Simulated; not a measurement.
# C₃H₁₁BO: a spread of methods and bases, part 2 of 2

Gaussian basis; the settings change from run to run.

## 8. rPW86-PBE/def2-mTZVPP

Options: D4 dispersion, high accuracy.

in.yaml reads:

```yaml
crystal:
  periodic: [false, false, false]
  atoms:
    - {symbol: C, position_ang: [-1.163014, 0.280974, -0.999889]}
    - {symbol: B, position_ang: [0.084903, -0.045316, -0.050055]}
    - {symbol: C, position_ang: [1.376009, 0.872292, -0.239343]}
    - {symbol: C, position_ang: [0.333947, -1.585537, 0.284837]}
    - {symbol: O, position_ang: [-0.510931, 0.549890, 1.572640]}
    - {symbol: H, position_ang: [-0.922284, -0.036582, -2.021075]}
    - {symbol: H, position_ang: [-1.403136, 1.349545, -1.068420]}
    - {symbol: H, position_ang: [-2.081658, -0.254319, -0.728748]}
    - {symbol: H, position_ang: [2.127416, 0.724573, 0.542471]}
    - {symbol: H, position_ang: [1.153582, 1.945177, -0.296249]}
    - {symbol: H, position_ang: [1.857108, 0.616229, -1.190342]}
    - {symbol: H, position_ang: [-0.574711, -2.131572, 0.568561]}
    - {symbol: H, position_ang: [1.080307, -1.740585, 1.070194]}
    - {symbol: H, position_ang: [0.714275, -2.086632, -0.612667]}
    - {symbol: H, position_ang: [-1.313965, 0.052272, 1.765944]}
    - {symbol: H, position_ang: [-0.780848, 1.466990, 1.446442]}
basis:
  gaussian: {orbitals: def2-mTZVPP}
hamiltonian: {xc: {name: rPW86-PBE}, dispersion: d4}
accuracy: high
output: {forces: true}
```

Run with:

```
dft run in.yaml --threads 4 --pin off --events-out ev --progress --plain --max-ram 10444MiB
```

The program printed, shortened:

```text
Functional definition: rPW86-PBE
  name "rPW86-PBE"
  cite "Murray, Lee & Langreth, J. Chem. Theory Comput. 5, 2754 (2009) doi:10.1021/ct900365q"
  cite "Perdew, Burke & Ernzerhof, Phys. Rev. Lett. 77, 3865 (1996) doi:10.1103/PhysRevLett.77.3865"
  parent pbe
[...]
3606 factors; integrals over basis functions are off by at most 7.7e-9 eV
[...]
mean field -6030.11635276 eV, -221.6026886041 hartree, gradient 7.5e-8 eV, S^2 0.000000; 0 other end points of the search recorded, 0 dependent functions left out
[...]
reference -6030.11636776 eV, -221.6026891555 hartree; 21, 21 occupied and 134, 134 virtual orbitals, 3606 factors
Total energy: -6030.44503400 eV, -221.6147674172 hartree
Atom 0 at    -1.163014     0.280974    -0.999889 Å, force     0.029903    -0.010846     0.010820 eV/Å
Atom 1 at     0.084903    -0.045316    -0.050055 Å, force     0.065680    -0.073057    -0.209455 eV/Å
[...]
Atom 6 at    -1.403136     1.349545    -1.068420 Å, force    -0.051335     0.169201    -0.021982 eV/Å
Atom 7 at    -2.081658    -0.254319    -0.728748 Å, force    -0.156198    -0.079251     0.030968 eV/Å
Atom 8 at     2.127416     0.724573     0.542471 Å, force     0.134879    -0.011038     0.117583 eV/Å
Atom 9 at     1.153582     1.945177    -0.296249 Å, force    -0.018307     0.179556    -0.011652 eV/Å
Atom 10 at     1.857108     0.616229    -1.190342 Å, force     0.085959    -0.027707    -0.143063 eV/Å
Atom 11 at    -0.574711    -2.131572     0.568561 Å, force    -0.138868    -0.105458     0.048024 eV/Å
Atom 12 at     1.080307    -1.740585     1.070194 Å, force     0.120096    -0.045468     0.125084 eV/Å
Atom 13 at     0.714275    -2.086632    -0.612667 Å, force     0.059414    -0.091739    -0.129295 eV/Å
Atom 14 at    -1.313965     0.052272     1.765944 Å, force    -0.502673    -0.239873     0.128998 eV/Å
Atom 15 at    -0.780848     1.466990     1.446442 Å, force    -0.210437     0.529274    -0.044449 eV/Å
Dipole moment:    -0.454548     0.265957     0.416135 e Å
```

It took 15 s on 4 threads of Arm Neoverse V1, shared host; peak memory 0.85 GiB.

Largest force 0.657 eV/Å, dipole 3.22 D.

## 9. r2SCAN50/def2-TZVPD

This run has multiplicity 3.

Edit in.yaml of step 8 so:

```diff
@@ -20,5 +20,5 @@
 basis:
-  gaussian: {orbitals: def2-mTZVPP}
-hamiltonian: {xc: {name: rPW86-PBE}, dispersion: d4}
-accuracy: high
+  gaussian: {orbitals: def2-TZVPD}
+magnetization: {spin_polarized: true, initial_magnetization: 2}
+hamiltonian: {xc: {name: r2SCAN50}}
 output: {forces: true}
```

Same command.

The program printed, shortened:

```text
Functional definition: r2SCAN50
  name "r2SCAN50"
  cite "Bursch, Neugebauer, Ehlert & Grimme, J. Chem. Phys. 156, 134105 (2022) doi:10.1063/5.0086040"
  cite "Furness, Kaplan, Ning, Perdew & Sun, J. Phys. Chem. Lett. 11, 8208 (2020) doi:10.1021/acs.jpclett.0c02405"
  cite "Furness, Kaplan, Ning, Perdew & Sun, J. Phys. Chem. Lett. 11, 9248 (2020) doi:10.1021/acs.jpclett.0c03077"
  parent r2scan
[...]
1662 factors; their error is unknown
[...]
mean field -6005.77272348 eV, -220.7080767291 hartree, gradient 2.0e-6 eV, S^2 2.009461; 2 other end points of the search recorded, 0 dependent functions left out
[...]
reference -6005.77274531 eV, -220.7080775313 hartree; 22, 20 occupied and 265, 267 virtual orbitals, 1662 factors
Total energy: -6005.77274531 eV, -220.7080775313 hartree
Atom 0 at    -1.163014     0.280974    -0.999889 Å, force    -3.926688     0.896955    -3.856546 eV/Å
[...]
Atom 6 at    -1.403136     1.349545    -1.068420 Å, force     0.734392    -0.281352     0.802676 eV/Å
Atom 7 at    -2.081658    -0.254319    -0.728748 Å, force     0.838830    -0.062142     0.776269 eV/Å
Atom 8 at     2.127416     0.724573     0.542471 Å, force    -0.689579    -0.312761     0.201095 eV/Å
Atom 9 at     1.153582     1.945177    -0.296249 Å, force     0.163799    -0.414689     0.114764 eV/Å
Atom 10 at     1.857108     0.616229    -1.190342 Å, force    -0.166172    -0.010359     0.126460 eV/Å
Atom 11 at    -0.574711    -2.131572     0.568561 Å, force     0.423449     0.192366    -0.009231 eV/Å
Atom 12 at     1.080307    -1.740585     1.070194 Å, force    -0.245629     0.718335    -0.026178 eV/Å
Atom 13 at     0.714275    -2.086632    -0.612667 Å, force    -0.084918     0.154466     0.086883 eV/Å
Atom 14 at    -1.313965     0.052272     1.765944 Å, force    -0.846151    -0.281549     0.481702 eV/Å
Atom 15 at    -0.780848     1.466990     1.446442 Å, force    -0.386793     0.935468     0.220954 eV/Å
Dipole moment:     0.510076    -0.362918    -0.749469 e Å
```

It took 76 s on 4 threads of Arm Neoverse V1, shared host; peak memory 1.6 GiB.

Largest force 6.927 eV/Å, dipole 4.69 D, ⟨S²⟩ 2.009.

## 10. wB97X-V/ANO-RCC-VTZP

This run has charge +1, multiplicity 2, atoms shaken by 0.15 Å.

in.yaml reads:

```yaml
crystal:
  periodic: [false, false, false]
  atoms:
    - {symbol: C, position_ang: [-1.248581, 0.294561, -1.033561]}
    - {symbol: B, position_ang: [0.024780, -0.066731, -0.245839]}
    - {symbol: C, position_ang: [1.303065, 0.669681, -0.203575]}
    - {symbol: C, position_ang: [0.448934, -1.644082, -0.054899]}
    - {symbol: O, position_ang: [-0.291392, 0.547131, 1.540235]}
    - {symbol: H, position_ang: [-0.955733, 0.146583, -2.156884]}
    - {symbol: H, position_ang: [-1.753638, 1.391893, -1.038927]}
    - {symbol: H, position_ang: [-2.063794, -0.210571, -0.670854]}
    - {symbol: H, position_ang: [2.234253, 0.878709, 0.760888]}
    - {symbol: H, position_ang: [1.303935, 1.894474, -0.064746]}
    - {symbol: H, position_ang: [1.929123, 0.535392, -1.291967]}
    - {symbol: H, position_ang: [-0.361703, -2.431505, 0.388298]}
    - {symbol: H, position_ang: [1.161793, -1.932843, 0.862596]}
    - {symbol: H, position_ang: [0.679911, -2.334193, -0.669054]}
    - {symbol: H, position_ang: [-1.353959, 0.124230, 1.747237]}
    - {symbol: H, position_ang: [-0.899580, 1.528008, 1.457031]}
basis:
  gaussian: {orbitals: ANO-RCC-VTZP}
total_charge: 1
magnetization: {spin_polarized: true, initial_magnetization: 1}
hamiltonian: {xc: {name: wB97X-V}}
output: {forces: true}
```

Launched as before.

The program printed, shortened:

```text
Functional definition: wB97X-V
  name "wB97X-V"
  cite "Mardirossian & Head-Gordon, Phys. Chem. Chem. Phys. 16, 9904 (2014) doi:10.1039/C3CP54374A"
  cite "Becke, J. Chem. Phys. 107, 8554 (1997) doi:10.1063/1.475007"
  cite "Vydrov & Van Voorhis, J. Chem. Phys. 133, 244103 (2010) doi:10.1063/1.3521275"
[...]
      + integral(e_c_pw_opposite_spin*poly(b97_u_opposite, cos0, cos1)) + vv10(b, c)
1778 factors; their error is unknown
564 factors; integrals over basis functions are off by at most 5.7e-6 eV
[...]
mean field -6003.02116577 eV, -220.6069588483 hartree, gradient 5.1e-5 eV, S^2 0.757076; 4 other end points of the search recorded, 0 dependent functions left out
[...]
reference -6003.02116311 eV, -220.6069587505 hartree; 21, 20 occupied and 283, 284 virtual orbitals, 1778 factors
Total energy: -6003.02116311 eV, -220.6069587505 hartree
Relativity: scalar
[...]
Atom 6 at    -1.753638     1.391893    -1.038927 Å, force     2.009297    -1.875222     0.276601 eV/Å
Atom 7 at    -2.063794    -0.210571    -0.670854 Å, force    -2.012385    -2.248652     0.105970 eV/Å
Atom 8 at     2.234253     0.878709     0.760888 Å, force    -2.351569    -1.068871    -2.568056 eV/Å
Atom 9 at     1.303935     1.894474    -0.064746 Å, force    -0.758080    -1.829261     0.150864 eV/Å
Atom 10 at     1.929123     0.535392    -1.291967 Å, force    -1.426946     0.055318     3.278766 eV/Å
Atom 11 at    -0.361703    -2.431505     0.388298 Å, force    -0.001054     2.752885    -0.515140 eV/Å
Atom 12 at     1.161793    -1.932843     0.862596 Å, force    -0.840003     1.449962    -1.959668 eV/Å
Atom 13 at     0.679911    -2.334193    -0.669054 Å, force     2.602859    -3.595747    -6.133291 eV/Å
Atom 14 at    -1.353959     0.124230     1.747237 Å, force     4.791199     0.725776    -0.425741 eV/Å
Atom 15 at    -0.899580     1.528008     1.457031 Å, force     3.392387    -3.463183     0.096451 eV/Å
Dipole moment:     0.051057     0.458184     0.256570 e Å
```

It took 60 s on 4 threads of Arm Neoverse V1, shared host; peak memory 2 GiB.

Largest force 9.217 eV/Å, ⟨S²⟩ 0.757.

## 11. The runs in one table

| level | charge | multiplicity | geometry | functions | energy (eV) | time |
| --- | --- | --- | --- | --- | --- | --- |
| r2SCAN50/cc-pVDZ | 0 | 1 | shaken, point charge | 125 | -6007.725 | 2.6 s |
| B97/aug-cc-pVTZ | 0 | 1 | relaxed | 483 | -6014.993 | 26 s |
| revPBE/def2-TZVPP | 0 | 1 | shaken, point charge | 309 | -6007.307 | 3.2 s |
| MP2/aug-pcseg-2 | 0 | 1 | relaxed | 483 | -6001.755 | 20 s |
| rPW86-PBE/def2-TZVP | 1 | 2 | relaxed | 221 | -6016.700 | 39 s |
| wB97X-V/def2-TZVP | 0 | 1 | relaxed | 221 | -6015.158 | 11 s |
| rPW86-PBE/def2-mTZVPP | 0 | 1 | relaxed | 155 | -6030.445 | 15 s |
| r2SCAN50/def2-TZVPD | 0 | 3 | relaxed | 287 | -6005.773 | 76 s |
| wB97X-V/ANO-RCC-VTZP | 1 | 2 | shaken | 304 | -6003.021 | 60 s |

## 12. Summary of results

This closing draws on all 2 parts.

| quantity | value |
| --- | --- |
| runs | 9 |
| quickest | r2SCAN50/cc-pVDZ, 2.6 s |
| slowest | r2SCAN50/def2-TZVPD, 76 s |
| spread of total energies, same state and geometry | 28.7 eV |
| dipole, same state and geometry | 3.22 to 3.32 D |

What this shows: Run time spans a factor of 30, from r2SCAN50/cc-pVDZ to r2SCAN50/def2-TZVPD. The jobs differ in tasks and options as well as level. Total energies at one charge and spin differ by 29 eV between levels, so only differences within one level mean anything. At the PBE0-D4/def2-TZVP geometry and in the same state, runs without warnings or point charges leave forces up to 0.66 eV/Å (rPW86-PBE/def2-mTZVPP). At that geometry and state the dipole changes by 3 % between the lowest and highest value.
